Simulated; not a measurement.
# C₄H₁₂Ge: one molecule under many settings

Aim: run C₄H₁₂Ge under a spread of inputs, and see what each costs and gives.

Method: the settings change from run to run; program: unnamed code, Gaussian basis.

## (1) The geometry

An earlier PBE0-D4 in a triple-zeta def2 set relaxation fixed the geometry.

SMILES `C[CH2][GeH2][CH2]C`, 17 atoms, charge 0, spin multiplicity 1.

Atoms are counted from 1 here; the program's logs count them from 0.

Bond lengths: C1–C2 1.523 Å, C1–H6 1.094 Å, C1–H7 1.093 Å, C1–H8 1.094 Å, C2–Ge3 1.964 Å, C2–H9 1.093 Å, C2–H10 1.094 Å, Ge3–C4 1.964 Å, Ge3–H11 1.546 Å, Ge3–H12 1.546 Å, C4–C5 1.523 Å, C4–H13 1.094 Å, C4–H14 1.093 Å, C5–H15 1.094 Å, C5–H16 1.094 Å, C5–H17 1.093 Å. Angles: C2–C1–H6 111.6°, C2–C1–H7 111.5°, C2–C1–H8 111.6°, H6–C1–H7 107.4°, H6–C1–H8 107.2°, H7–C1–H8 107.2°, C1–C2–Ge3 113.0°, C1–C2–H9 110.7°, C1–C2–H10 110.7°, Ge3–C2–H9 107.9°, Ge3–C2–H10 107.9°, H9–C2–H10 106.3°, C2–Ge3–C4 110.4°, C2–Ge3–H11 109.8°, C2–Ge3–H12 109.3°, C4–Ge3–H11 109.3°, C4–Ge3–H12 109.7°, H11–Ge3–H12 108.3° and more.

As a file:

```mol
C4H12Ge
  3D, bonds by distance, orders not assigned

 17 16  0  0  0  0  0  0  0  0999 V2000
    0.1521    0.6799   -2.0529 C   0  0
    1.0386    0.9283   -0.8401 C   0  0
    1.1381   -0.6174    0.3671 Ge  0  0
   -0.6585   -1.1353    0.9672 C   0  0
   -1.4053   -0.0019    1.6572 C   0  0
    0.1210    1.5502   -2.7145 H   0  0
    0.5102   -0.1672   -2.6444 H   0  0
   -0.8781    0.4584   -1.7605 H   0  0
    2.0571    1.1782   -1.1494 H   0  0
    0.6738    1.7831   -0.2631 H   0  0
    2.0054   -0.2647    1.5968 H   0  0
    1.8027   -1.8007   -0.3726 H   0  0
   -1.2152   -1.4906    0.0950 H   0  0
   -0.5540   -1.9940    1.6360 H   0  0
   -2.3980   -0.3175    1.9906 H   0  0
   -1.5444    0.8537    0.9906 H   0  0
   -0.8644    0.3574    2.5370 H   0  0
  1  2  8  0
  2  3  8  0
  3  4  8  0
  4  5  8  0
  1  6  8  0
  1  7  8  0
  1  8  8  0
  2  9  8  0
  2 10  8  0
  3 11  8  0
  3 12  8  0
  4 13  8  0
  4 14  8  0
  5 15  8  0
  5 16  8  0
  5 17  8  0
M  END
```

## (2) wB97X-V/ANO-RCC-VTZP

Options: the search for lower states set to full.

The input, in.yaml:

```yaml
crystal:
  periodic: [false, false, false]
  atoms:
    - {symbol: C, position_ang: [0.152100, 0.679892, -2.052869]}
    - {symbol: C, position_ang: [1.038572, 0.928272, -0.840065]}
    - {symbol: Ge, position_ang: [1.138144, -0.617439, 0.367070]}
    - {symbol: C, position_ang: [-0.658527, -1.135285, 0.967174]}
    - {symbol: C, position_ang: [-1.405316, -0.001937, 1.657209]}
    - {symbol: H, position_ang: [0.120956, 1.550195, -2.714482]}
    - {symbol: H, position_ang: [0.510191, -0.167199, -2.644426]}
    - {symbol: H, position_ang: [-0.878055, 0.458403, -1.760468]}
    - {symbol: H, position_ang: [2.057146, 1.178153, -1.149441]}
    - {symbol: H, position_ang: [0.673815, 1.783138, -0.263077]}
    - {symbol: H, position_ang: [2.005373, -0.264729, 1.596823]}
    - {symbol: H, position_ang: [1.802668, -1.800700, -0.372598]}
    - {symbol: H, position_ang: [-1.215220, -1.490589, 0.095043]}
    - {symbol: H, position_ang: [-0.553985, -1.994011, 1.635978]}
    - {symbol: H, position_ang: [-2.398000, -0.317451, 1.990624]}
    - {symbol: H, position_ang: [-1.544436, 0.853666, 0.990617]}
    - {symbol: H, position_ang: [-0.864429, 0.357420, 2.536988]}
basis:
  gaussian: {orbitals: ANO-RCC-VTZP}
hamiltonian: {xc: {name: wB97X-V}}
scf: {lower_state_search: full}
output: {forces: true}
```

Command:

```console
> dft run in.yaml --threads 4 --pin off --events-out ev --progress --plain --max-ram 11315MiB
```

Log (excerpt; [...] marks lines left out):

```text
Functional definition: wB97X-V
  name "wB97X-V"
  cite "Mardirossian & Head-Gordon, Phys. Chem. Chem. Phys. 16, 9904 (2014) doi:10.1039/C3CP54374A"
  cite "Becke, J. Chem. Phys. 107, 8554 (1997) doi:10.1063/1.475007"
  cite "Vydrov & Van Voorhis, J. Chem. Phys. 133, 244103 (2010) doi:10.1063/1.3521275"
[...]
      + integral(e_c_pw_opposite_spin*poly(b97_u_opposite, cos0, cos1)) + vv10(b, c)
2040 factors; their error is unknown
620 factors; integrals over basis functions are off by at most 6.3e-6 eV
[...]
mean field -61453.65462730 eV, -2258.3801527702 hartree, gradient 2.1e-5 eV, S^2 0.000000; 0 other end points of the search recorded, 0 dependent functions left out
[...]
reference -61453.65462335 eV, -2258.3801526248 hartree; 34, 34 occupied and 297, 297 virtual orbitals, 2040 factors
Total energy: -61453.65462335 eV, -2258.3801526248 hartree
Relativity: scalar
Atom 0 at     0.152100     0.679892    -2.052869 Å, force    -0.116972    -0.028732    -0.167091 eV/Å
Atom 1 at     1.038572     0.928272    -0.840065 Å, force     0.139099    -0.055171     0.250949 eV/Å
Atom 2 at     1.138144    -0.617439     0.367070 Å, force     0.074300    -0.040398     0.023659 eV/Å
Atom 3 at    -0.658527    -1.135285     0.967174 Å, force     0.218464    -0.139020    -0.137120 eV/Å
Atom 4 at    -1.405316    -0.001937     1.657209 Å, force    -0.105405     0.149203     0.096347 eV/Å
Atom 5 at     0.120956     1.550195    -2.714482 Å, force     0.003628     0.006744    -0.000208 eV/Å
Atom 6 at     0.510191    -0.167199    -2.644426 Å, force     0.013831    -0.017836    -0.004890 eV/Å
Atom 7 at    -0.878055     0.458403    -1.760468 Å, force    -0.022285    -0.005802     0.019024 eV/Å
Atom 8 at     2.057146     1.178153    -1.149441 Å, force     0.008028     0.000175    -0.010316 eV/Å
Atom 9 at     0.673815     1.783138    -0.263077 Å, force    -0.013110     0.011707     0.005063 eV/Å
Atom 10 at     2.005373    -0.264729     1.596823 Å, force    -0.113375    -0.042224    -0.161311 eV/Å
Atom 11 at     1.802668    -1.800700    -0.372598 Å, force    -0.089920     0.152594     0.096366 eV/Å
Atom 12 at    -1.215220    -1.490589     0.095043 Å, force    -0.012646     0.002187    -0.013242 eV/Å
Atom 13 at    -0.553985    -1.994011     1.635978 Å, force    -0.001441    -0.003856     0.012638 eV/Å
Atom 14 at    -2.398000    -0.317451     1.990624 Å, force    -0.003682    -0.006674     0.000233 eV/Å
Atom 15 at    -1.544436     0.853666     0.990617 Å, force     0.003625     0.016174    -0.025256 eV/Å
Atom 16 at    -0.864429     0.357420     2.536988 Å, force     0.017861     0.000928     0.015156 eV/Å
Dipole moment:    -0.131241     0.071169    -0.041982 e Å
```

Wall time 48 s (4 threads of Arm Neoverse V2, shared host); peak memory 2.4 GiB.

Largest force 0.293 eV/Å, dipole 0.74 D.

## (3) BCCD(T)/6-31G*

This run has unrestricted orbitals, a grid of angular degree 47.

in.yaml, as its differences from that of step 2:

```diff
@@ -21,5 +21,5 @@
 basis:
-  gaussian: {orbitals: ANO-RCC-VTZP}
-hamiltonian: {xc: {name: wB97X-V}}
-scf: {lower_state_search: full}
-output: {forces: true}
+  gaussian: {orbitals: "6-31G*", final_grid: {core_spheres: 20, valence_spheres: 16, degree: 47}}
+magnetization: {spin_polarized: true, initial_magnetization: 0}
+hamiltonian: {xc: {name: HF}}
+correlation: {method: bccd_t}
```

The command is unchanged.

Log (excerpt; [...] marks lines left out):

```text
Functional definition: HF
  name "HF"
  cite "Fock, Z. Phys. 61, 126 (1930) doi:10.1007/BF01340294"
  parent pbe
[...]
1268 factors; integrals over basis functions are off by at most 6.8e-4 eV
[...]
mean field -60777.36091009 eV, -2233.5268170708 hartree, gradient 8.2e-6 eV, S^2 0.000000; 0 other end points of the search recorded, 0 dependent functions left out
13 core orbitals not correlated: weight in the atoms' cores, before any rotation towards them, 1.000 or more for the frozen orbitals, at most 0.000 for the correlated occupied ones
reference -60777.36091009 eV, -2233.5268170708 hartree; 21, 21 occupied and 85, 85 virtual orbitals, 1268 factors
second order -21.38051760 eV of doubles, -0.00000000 eV of singles
cycle   1  -22.02166648 eV  change   -6.4e-1 eV  update   1.0e-1
[...]
cycle   8  -22.80926273 eV  change   -1.5e-5 eV  update   2.5e-5
perturbative correction -0.65530266 eV, -0.0240819285 hartree
Total energy: -60800.82547547 eV, -2234.3891239439 hartree
```

It took 63 s on 4 threads of Arm Neoverse V2, shared host; peak memory 2.3 GiB.

⟨S²⟩ 0.000.

## (4) PBE-QIDH/def2-mTZVPP

This run has high accuracy.

in.yaml, as its differences from that of step 3:

```diff
@@ -21,5 +21,5 @@
 basis:
-  gaussian: {orbitals: "6-31G*", final_grid: {core_spheres: 20, valence_spheres: 16, degree: 47}}
-magnetization: {spin_polarized: true, initial_magnetization: 0}
-hamiltonian: {xc: {name: HF}}
-correlation: {method: bccd_t}
+  gaussian: {orbitals: def2-mTZVPP}
+hamiltonian: {xc: {name: PBE-QIDH}}
+accuracy: high
+output: {forces: true}
```

Launched as before.

Log (excerpt; [...] marks lines left out):

```text
Functional definition: PBE-QIDH
  name "PBE-QIDH"
  cite "Brémond, Sancho-García, Pérez-Jiménez & Adamo, J. Chem. Phys. 141, 031101 (2014) doi:10.1063/1.4890314"
  cite "Perdew, Burke & Ernzerhof, Phys. Rev. Lett. 77, 3865 (1996) doi:10.1103/PhysRevLett.77.3865"
[...]
3962 factors; integrals over basis functions are off by at most 5.3e-8 eV
[...]
mean field -60831.68038651 eV, -2235.5230210102 hartree, gradient 9.5e-8 eV, S^2 0.000000; 0 other end points of the search recorded, 0 dependent functions left out
13 core orbitals not correlated: weight in the atoms' cores, before any rotation towards them, 1.000 or more for the frozen orbitals, at most 0.000 for the correlated occupied ones
reference -60831.68038780 eV, -2235.5230210577 hartree; 21, 21 occupied and 138, 138 virtual orbitals, 3962 factors
second order -25.68101094 eV of doubles, -0.00000000 eV of singles
[...]
Atom 7 at    -0.878055     0.458403    -1.760468 Å, force     0.157638     0.037894    -0.027444 eV/Å
Atom 8 at     2.057146     1.178153    -1.149441 Å, force    -0.149257    -0.026762     0.016418 eV/Å
Atom 9 at     0.673815     1.783138    -0.263077 Å, force     0.038351    -0.107757    -0.105360 eV/Å
Atom 10 at     2.005373    -0.264729     1.596823 Å, force    -0.133507    -0.058605    -0.197362 eV/Å
Atom 11 at     1.802668    -1.800700    -0.372598 Å, force    -0.102432     0.186688     0.121985 eV/Å
Atom 12 at    -1.215220    -1.490589     0.095043 Å, force     0.051701     0.058867     0.134271 eV/Å
Atom 13 at    -0.553985    -1.994011     1.635978 Å, force    -0.036280     0.127227    -0.075580 eV/Å
Atom 14 at    -2.398000    -0.317451     1.990624 Å, force     0.161186     0.038683    -0.058851 eV/Å
Atom 15 at    -1.544436     0.853666     0.990617 Å, force     0.026152    -0.137307     0.085993 eV/Å
Atom 16 at    -0.864429     0.357420     2.536988 Å, force    -0.075314    -0.067699    -0.136308 eV/Å
Dipole moment:    -0.118323     0.064166    -0.037848 e Å
```

Wall time 37 s (4 threads of Arm Neoverse V2, shared host); peak memory 1.2 GiB.

Largest force 0.245 eV/Å, dipole 0.67 D.

## (5) B97M-V/x2c-TZVPPall

in.yaml, as its differences from that of step 4:

```diff
@@ -21,5 +21,3 @@
 basis:
-  gaussian: {orbitals: def2-mTZVPP}
-hamiltonian: {xc: {name: PBE-QIDH}}
-accuracy: high
-output: {forces: true}
+  gaussian: {orbitals: x2c-TZVPPall}
+hamiltonian: {xc: {name: B97M-V}}
```

Same command.

Log (excerpt; [...] marks lines left out):

```text
Functional definition: B97M-V
  name "B97M-V"
  cite "Mardirossian & Head-Gordon, J. Chem. Phys. 142, 074111 (2015) doi:10.1063/1.4907719"
  cite "Becke, J. Chem. Phys. 107, 8554 (1997) doi:10.1063/1.475007"
  cite "Vydrov & Van Voorhis, J. Chem. Phys. 133, 244103 (2010) doi:10.1063/1.3521275"
  # Of w^i u^j: cxij and so on, Table III.
[...]
  gx(w, u) = cx00 + cx01*u + cx02*u^2 + (cx10 + cx11*u)*w
  gss(w, u) = css00 + css02*u^2 + css10*w + (css32*w^3 + css42*w^4)*u^2
  gos(w, u) = cos00 + cos01*u + cos03*u^3 + cos10*w + cos32*w^3*u^2
[...]
      + integral(e_c_pw_mod_opposite_spin*gos(b97_w_opposite, b97_u_opposite)) + vv10(b, c)
1808 factors; their error is unknown
[...]
mean field -61446.04166518 eV, -2258.1003815725 hartree, gradient 3.0e-5 eV, S^2 0.000000; 0 other end points of the search recorded, 0 dependent functions left out
reference -61446.04173827 eV, -2258.1003842584 hartree; 34, 34 occupied and 306, 306 virtual orbitals, 1808 factors
Total energy: -61446.04173827 eV, -2258.1003842584 hartree
Relativity: scalar
```

Run time: 19 s. Hardware: 4 threads of Arm Neoverse V2, shared host.

## (6) BLYP/6-31G

Set apart from the defaults: the search for lower states set to full.

in.yaml, as its differences from that of step 5:

```diff
@@ -21,3 +21,4 @@
 basis:
-  gaussian: {orbitals: x2c-TZVPPall}
-hamiltonian: {xc: {name: B97M-V}}
+  gaussian: {orbitals: 6-31G}
+hamiltonian: {xc: {name: BLYP}}
+scf: {lower_state_search: full}
```

Same command.

Log:

```text
Functional definition: BLYP
  name "BLYP"
  cite "Becke, Phys. Rev. A 38, 3098 (1988) doi:10.1103/PhysRevA.38.3098"
  cite "Lee, Yang & Parr, Phys. Rev. B 37, 785 (1988) doi:10.1103/PhysRevB.37.785"
  parameter beta = 0.0042
  parameter a = 0.04918
  parameter b = 0.132
  parameter c = 0.2533
  parameter d = 0.349
  exchange = b88_x(beta = beta)
  correlation = lyp_c(a = a, b = b, c = c, d = d)
1142 factors; integrals over basis functions are off by at most 3.8e-4 eV
mean field evaluation 1: about -60833.7720 eV, gradient 8.1e1 eV
mean field evaluation 2: about -60833.7248 eV, gradient 8.1e1 eV
mean field evaluation 4: about -60849.6356 eV, gradient 9.0e0 eV
mean field evaluation 8: about -60849.9393 eV, gradient 1.6e-1 eV
mean field evaluation 16: about -60849.9394 eV, gradient 6.0e-5 eV
mean field -60849.93940817 eV, -2236.1940276798 hartree, gradient 6.0e-5 eV, S^2 0.000000; 0 other end points of the search recorded, 0 dependent functions left out
reference -60849.93975137 eV, -2236.1940402921 hartree; 34, 34 occupied and 55, 55 virtual orbitals, 1142 factors
Total energy: -60849.93975137 eV, -2236.1940402921 hartree
```

Wall time 1.4 s (4 threads of Arm Neoverse V2, shared host).

(Part 1 of 2 ends here.)
